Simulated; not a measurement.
# C3H11NO3Zr: single points with varied inputs

How do the results and run time of C3H11NO3Zr respond when the settings are drawn wide?

Computed with an electronic-structure code, Gaussian basis. Level: the settings change from run to run.

1 further run of the same task is left out (for a known fault of the program). Runs told in other sessions of the task aren't counted.

**1. The geometry**

The structure was relaxed beforehand with PBE0-D4 in a triple-zeta def2 set. Zr takes a core potential in def2 sets; no spin-orbit term is included.

SMILES `CC(C)[NH][Zr]([OH])([OH])[OH]`, 19 atoms, charge 0, spin multiplicity 1.

Atoms are counted from 1 here; the program's logs count them from 0.

Bond lengths: C1–C2 1.522 Å, C1–H9 1.094 Å, C1–H10 1.093 Å, C1–H11 1.094 Å, C2–C3 1.519 Å, C2–N4 1.450 Å, C2–H12 1.102 Å, C3–H13 1.093 Å, C3–H14 1.096 Å, C3–H15 1.092 Å, N4–Zr5 2.042 Å, N4–H16 1.014 Å, Zr5–O6 1.942 Å, Zr5–O7 1.942 Å, Zr5–O8 1.934 Å, O6–H17 0.952 Å, O7–H18 0.952 Å, O8–H19 0.952 Å. Angles: C2–C1–H9 111.2°, C2–C1–H10 110.9°, C2–C1–H11 110.2°, H9–C1–H10 107.9°, H9–C1–H11 108.6°, H10–C1–H11 108.0°, C1–C2–C3 110.9°, C1–C2–N4 111.3°, C1–C2–H12 107.8°, C3–C2–N4 109.6°, C3–C2–H12 107.5°, N4–C2–H12 109.6°, C2–C3–H13 111.1°, C2–C3–H14 110.4°, C2–C3–H15 111.0°, H13–C3–H14 108.5°, H13–C3–H15 108.0°, H14–C3–H15 107.7° and more.

Geometry (Å):

```tsv
atom	x (Å)	y (Å)	z (Å)
C1	1.07660	-1.88646	1.20706
C2	1.04664	-0.91863	0.03222
C3	1.62133	0.43170	0.42615
N4	-0.30126	-0.74586	-0.47451
Zr5	-1.45655	0.90719	-0.79477
O6	-1.97219	1.72284	0.89084
O7	-0.47009	2.22637	-1.82305
O8	-3.01014	0.21282	-1.71414
H9	2.09846	-2.04466	1.56348
H10	0.66612	-2.85925	0.92276
H11	0.47591	-1.49537	2.03309
H12	1.68939	-1.33285	-0.76102
H13	1.63364	1.11826	-0.42458
H14	1.02350	0.88135	1.22725
H15	2.64499	0.33030	0.79224
H16	-0.72319	-1.64196	-0.69347
H17	-2.06512	1.73854	1.83834
H18	-0.15324	3.09675	-2.04285
H19	-3.82480	0.25887	-2.20505
```

**2. RPBE/def2-TZVP**

Input file in.yaml:

```yaml
crystal:
  periodic: [false, false, false]
  atoms:
    - {symbol: C, position_ang: [1.076604, -1.886456, 1.207057]}
    - {symbol: C, position_ang: [1.046637, -0.918634, 0.032222]}
    - {symbol: C, position_ang: [1.621334, 0.431704, 0.426153]}
    - {symbol: N, position_ang: [-0.301260, -0.745855, -0.474508]}
    - {symbol: Zr, position_ang: [-1.456549, 0.907190, -0.794768]}
    - {symbol: O, position_ang: [-1.972195, 1.722841, 0.890841]}
    - {symbol: O, position_ang: [-0.470092, 2.226371, -1.823045]}
    - {symbol: O, position_ang: [-3.010135, 0.212819, -1.714142]}
    - {symbol: H, position_ang: [2.098464, -2.044656, 1.563478]}
    - {symbol: H, position_ang: [0.666120, -2.859248, 0.922762]}
    - {symbol: H, position_ang: [0.475914, -1.495366, 2.033095]}
    - {symbol: H, position_ang: [1.689389, -1.332848, -0.761024]}
    - {symbol: H, position_ang: [1.633640, 1.118263, -0.424584]}
    - {symbol: H, position_ang: [1.023501, 0.881354, 1.227251]}
    - {symbol: H, position_ang: [2.644993, 0.330302, 0.792238]}
    - {symbol: H, position_ang: [-0.723191, -1.641964, -0.693473]}
    - {symbol: H, position_ang: [-2.065121, 1.738544, 1.838344]}
    - {symbol: H, position_ang: [-0.153245, 3.096752, -2.042846]}
    - {symbol: H, position_ang: [-3.824799, 0.258868, -2.205052]}
basis:
  gaussian: {orbitals: def2-TZVP}
hamiltonian: {xc: {name: RPBE}}
output: {forces: true}
```

Launch:

```console
$ dft run in.yaml --threads 4 --pin off --events-out ev --progress --plain --max-ram 66560MiB --backend cuda --devices 0, --max-vram 37GiB
```

Output, shortened:

```text
Functional definition: RPBE
  name "RPBE"
  cite "Hammer, Hansen & Nørskov, Phys. Rev. B 59, 7413 (1999) doi:10.1103/PhysRevB.59.7413"
  cite "Perdew, Burke & Ernzerhof, Phys. Rev. Lett. 77, 3865 (1996) doi:10.1103/PhysRevLett.77.3865"
[...]
1953 factors; their error is unknown
[...]
mean field -12213.96224611 eV, -448.8548336235 hartree, gradient 4.6e-5 eV, S^2 0.000000; 0 other end points of the search recorded, 0 dependent functions left out
[...]
reference -12213.96234280 eV, -448.8548371770 hartree; 36, 36 occupied and 287, 287 virtual orbitals, 1953 factors
Total energy: -12213.96234280 eV, -448.8548371770 hartree
Atom 0 at     1.076604    -1.886456     1.207057 Å, force     0.032334    -0.195591     0.186802 eV/Å
Atom 1 at     1.046637    -0.918634     0.032222 Å, force     0.156731    -0.082415    -0.075265 eV/Å
Atom 2 at     1.621334     0.431704     0.426153 Å, force     0.161109     0.236697     0.055091 eV/Å
Atom 3 at    -0.301260    -0.745855    -0.474508 Å, force    -0.142220     0.013330    -0.106841 eV/Å
Atom 4 at    -1.456549     0.907190    -0.794768 Å, force    -0.037853    -0.001063    -0.041329 eV/Å
Atom 5 at    -1.972195     1.722841     0.890841 Å, force    -0.151884     0.284852    -0.031649 eV/Å
Atom 6 at    -0.470092     2.226371    -1.823045 Å, force     0.119139    -0.095436    -0.239606 eV/Å
Atom 7 at    -3.010135     0.212819    -1.714142 Å, force    -0.016795    -0.290416    -0.000476 eV/Å
Atom 8 at     2.098464    -2.044656     1.563478 Å, force     0.255983    -0.066417     0.110275 eV/Å
Atom 9 at     0.666120    -2.859248     0.922762 Å, force    -0.093246    -0.261927    -0.047244 eV/Å
Atom 10 at     0.475914    -1.495366     2.033095 Å, force    -0.138183     0.065030     0.225168 eV/Å
Atom 11 at     1.689389    -1.332848    -0.761024 Å, force     0.197744    -0.125850    -0.220245 eV/Å
Atom 12 at     1.633640     1.118263    -0.424584 Å, force     0.039832     0.169723    -0.169054 eV/Å
Atom 13 at     1.023501     0.881354     1.227251 Å, force    -0.101135     0.127911     0.189204 eV/Å
Atom 14 at     2.644993     0.330302     0.792238 Å, force     0.266046    -0.007532     0.091530 eV/Å
Atom 15 at    -0.723191    -1.641964    -0.693473 Å, force    -0.177124    -0.367273    -0.088621 eV/Å
Atom 16 at    -2.065121     1.738544     1.838344 Å, force    -0.051130     0.001828     0.592879 eV/Å
Atom 17 at    -0.153245     3.096752    -2.042846 Å, force     0.188580     0.544192    -0.125064 eV/Å
Atom 18 at    -3.824799     0.258868    -2.205052 Å, force    -0.507929     0.050357    -0.305556 eV/Å
Dipole moment:    -0.034328     0.051454     0.068169 e Å
```

Run time: 3.6 s. Hardware: 1 × H100 (card shared with other runs) with 4 threads of AMD EPYC 7R13, shared host.

Largest force 0.595 eV/Å, dipole 0.44 D.

**3. revPBE0/x2c-TZVPPall**

This run has D4 dispersion, high accuracy.

Changes to in.yaml since step 2:

```diff
@@ -23,4 +23,5 @@
 basis:
-  gaussian: {orbitals: def2-TZVP}
-hamiltonian: {xc: {name: RPBE}}
+  gaussian: {orbitals: x2c-TZVPPall}
+hamiltonian: {xc: {name: revPBE0}, dispersion: d4}
+accuracy: high
 output: {forces: true}
```

Same command.

Output, shortened:

```text
Functional definition: revPBE0
  name "revPBE0"
  cite "Zhang & Yang, Phys. Rev. Lett. 80, 890 (1998) doi:10.1103/PhysRevLett.80.890"
  cite "Adamo & Barone, J. Chem. Phys. 110, 6158 (1999) doi:10.1063/1.478522"
  cite "Perdew, Burke & Ernzerhof, Phys. Rev. Lett. 77, 3865 (1996) doi:10.1103/PhysRevLett.77.3865"
[...]
7972 factors; integrals over basis functions are off by at most 1.8e-7 eV
[...]
mean field -108847.52527873 eV, -4000.0727744908 hartree, gradient 4.3e-8 eV, S^2 0.000000; 0 other end points of the search recorded, 0 dependent functions left out
[...]
reference -108847.52528628 eV, -4000.0727747681 hartree; 50, 50 occupied and 400, 400 virtual orbitals, 7972 factors
Total energy: -108848.55186340 eV, -4000.1105007816 hartree
Relativity: scalar
Atom 0 at     1.076604    -1.886456     1.207057 Å, force    -0.001471    -0.067121     0.089530 eV/Å
[...]
Atom 9 at     0.666120    -2.859248     0.922762 Å, force     0.003300     0.011195     0.004516 eV/Å
Atom 10 at     0.475914    -1.495366     2.033095 Å, force     0.011236    -0.009012    -0.011621 eV/Å
Atom 11 at     1.689389    -1.332848    -0.761024 Å, force    -0.008199     0.006505     0.015748 eV/Å
Atom 12 at     1.633640     1.118263    -0.424584 Å, force     0.001276    -0.019091     0.027622 eV/Å
Atom 13 at     1.023501     0.881354     1.227251 Å, force     0.016905    -0.005975    -0.021617 eV/Å
Atom 14 at     2.644993     0.330302     0.792238 Å, force    -0.016243     0.000620    -0.005399 eV/Å
Atom 15 at    -0.723191    -1.641964    -0.693473 Å, force     0.019783     0.045946     0.012308 eV/Å
Atom 16 at    -2.065121     1.738544     1.838344 Å, force     0.022187    -0.021330    -0.097787 eV/Å
Atom 17 at    -0.153245     3.096752    -2.042846 Å, force    -0.044286    -0.085083     0.044940 eV/Å
Atom 18 at    -3.824799     0.258868    -2.205052 Å, force     0.082667     0.014193     0.049160 eV/Å
Dipole moment:    -0.018579     0.044542     0.075371 e Å
```

Wall time 15 s (1 × H100 (card shared with other runs) with 4 threads of AMD EPYC 7R13, shared host); peak host memory 2 GiB.

Largest force 0.161 eV/Å, dipole 0.43 D.

**4. B97/def2-TZVPD**

Changes to in.yaml since step 3:

```diff
@@ -23,5 +23,4 @@
 basis:
-  gaussian: {orbitals: x2c-TZVPPall}
-hamiltonian: {xc: {name: revPBE0}, dispersion: d4}
-accuracy: high
+  gaussian: {orbitals: def2-TZVPD}
+hamiltonian: {xc: {name: B97}}
 output: {forces: true}
```

Launched as before.

Output, shortened:

```text
Functional definition: B97
  name "B97"
  cite "Becke, J. Chem. Phys. 107, 8554 (1997) doi:10.1063/1.475007"
[...]
      + integral(e_c_pw_opposite_spin*poly(b97_u_opposite, cos0, cos1, cos2))
2169 factors; their error is unknown
[...]
mean field -12209.38649944 eV, -448.6866780350 hartree, gradient 1.9e-5 eV, S^2 0.000000; 0 other end points of the search recorded, 0 dependent functions left out
[...]
reference -12209.38655062 eV, -448.6866799159 hartree; 36, 36 occupied and 371, 371 virtual orbitals, 2169 factors
Total energy: -12209.38655062 eV, -448.6866799159 hartree
Atom 0 at     1.076604    -1.886456     1.207057 Å, force     0.018052    -0.193851     0.206347 eV/Å
Atom 1 at     1.046637    -0.918634     0.032222 Å, force     0.172144    -0.102506    -0.137179 eV/Å
Atom 2 at     1.621334     0.431704     0.426153 Å, force     0.143601     0.245934     0.066671 eV/Å
[...]
Atom 9 at     0.666120    -2.859248     0.922762 Å, force    -0.015052    -0.057119    -0.001988 eV/Å
Atom 10 at     0.475914    -1.495366     2.033095 Å, force    -0.020869    -0.002677     0.054390 eV/Å
Atom 11 at     1.689389    -1.332848    -0.761024 Å, force     0.033416    -0.026200    -0.039606 eV/Å
Atom 12 at     1.633640     1.118263    -0.424584 Å, force     0.026563     0.032925    -0.015920 eV/Å
Atom 13 at     1.023501     0.881354     1.227251 Å, force     0.001857     0.035895     0.038920 eV/Å
Atom 14 at     2.644993     0.330302     0.792238 Å, force     0.053834     0.006536     0.016382 eV/Å
Atom 15 at    -0.723191    -1.641964    -0.693473 Å, force    -0.058959    -0.097462    -0.033329 eV/Å
Atom 16 at    -2.065121     1.738544     1.838344 Å, force    -0.012474    -0.004365     0.142492 eV/Å
Atom 17 at    -0.153245     3.096752    -2.042846 Å, force     0.037787     0.131388    -0.029016 eV/Å
Atom 18 at    -3.824799     0.258868    -2.205052 Å, force    -0.121048     0.020238    -0.072912 eV/Å
Dipole moment:    -0.007051     0.035012     0.074861 e Å
```

It took 6.5 s on 1 × H100 (card shared with other runs) with 4 threads of AMD EPYC 7R13, shared host; peak host memory 1 GiB.

Largest force 0.292 eV/Å, dipole 0.40 D.

**5. r2SCANh/STO-3G**

This run has atoms shaken by 0.15 Å, finite nuclei, relativity set to none, high accuracy.

Input file in.yaml:

```yaml
crystal:
  periodic: [false, false, false]
  atoms:
    - {symbol: C, position_ang: [1.198169, -1.752491, 1.005624]}
    - {symbol: C, position_ang: [1.169879, -0.980113, 0.055140]}
    - {symbol: C, position_ang: [1.437919, 0.355546, 0.406791]}
    - {symbol: N, position_ang: [-0.430802, -0.892111, -0.349780]}
    - {symbol: Zr, position_ang: [-1.293381, 1.150469, -0.655986]}
    - {symbol: O, position_ang: [-2.099112, 1.880795, 0.755773]}
    - {symbol: O, position_ang: [-0.459044, 2.096467, -1.589123]}
    - {symbol: O, position_ang: [-3.423140, 0.311398, -1.990946]}
    - {symbol: H, position_ang: [2.080490, -1.713874, 1.557202]}
    - {symbol: H, position_ang: [0.618414, -2.766507, 0.801437]}
    - {symbol: H, position_ang: [0.263212, -1.322453, 2.003787]}
    - {symbol: H, position_ang: [1.835350, -1.514432, -0.703583]}
    - {symbol: H, position_ang: [1.296405, 1.178562, -0.376849]}
    - {symbol: H, position_ang: [1.152157, 0.801180, 1.126086]}
    - {symbol: H, position_ang: [2.883771, 0.664542, 0.727210]}
    - {symbol: H, position_ang: [-0.579203, -1.645579, -0.595316]}
    - {symbol: H, position_ang: [-2.147726, 1.960215, 1.735226]}
    - {symbol: H, position_ang: [0.036081, 2.974592, -1.894131]}
    - {symbol: H, position_ang: [-4.005630, 0.259464, -2.200039]}
basis:
  gaussian: {orbitals: STO-3G, nuclear_model: gaussian}
hamiltonian: {xc: {name: r2SCANh}, pseudopotentials: {relativity: none}}
accuracy: high
```

Launch:

```console
$ dft run in.yaml --threads 4 --pin off --events-out ev --progress --plain --max-ram 66560MiB --backend cpu
```

Output, shortened:

```text
Functional definition: r2SCANh
  name "r2SCANh"
  cite "Bursch, Neugebauer, Ehlert & Grimme, J. Chem. Phys. 156, 134105 (2022) doi:10.1063/5.0086040"
  cite "Furness, Kaplan, Ning, Perdew & Sun, J. Phys. Chem. Lett. 11, 8208 (2020) doi:10.1021/acs.jpclett.0c02405"
  cite "Furness, Kaplan, Ning, Perdew & Sun, J. Phys. Chem. Lett. 11, 9248 (2020) doi:10.1021/acs.jpclett.0c03077"
  parent r2scan
[...]
1658 factors; integrals over basis functions are off by at most 1.7e-8 eV
[...]
mean field -106125.12963098 eV, -3900.0265797419 hartree, gradient 2.4e-8 eV, S^2 0.000000; 0 other end points of the search recorded, 0 dependent functions left out
reference -106125.12963167 eV, -3900.0265797674 hartree; 50, 50 occupied and 23, 23 virtual orbitals, 1658 factors
Total energy: -106125.12963167 eV, -3900.0265797674 hartree
```

It took 7 s on 4 threads of AMD EPYC 7R13, shared host.

(Part 1 of 2 ends here.)
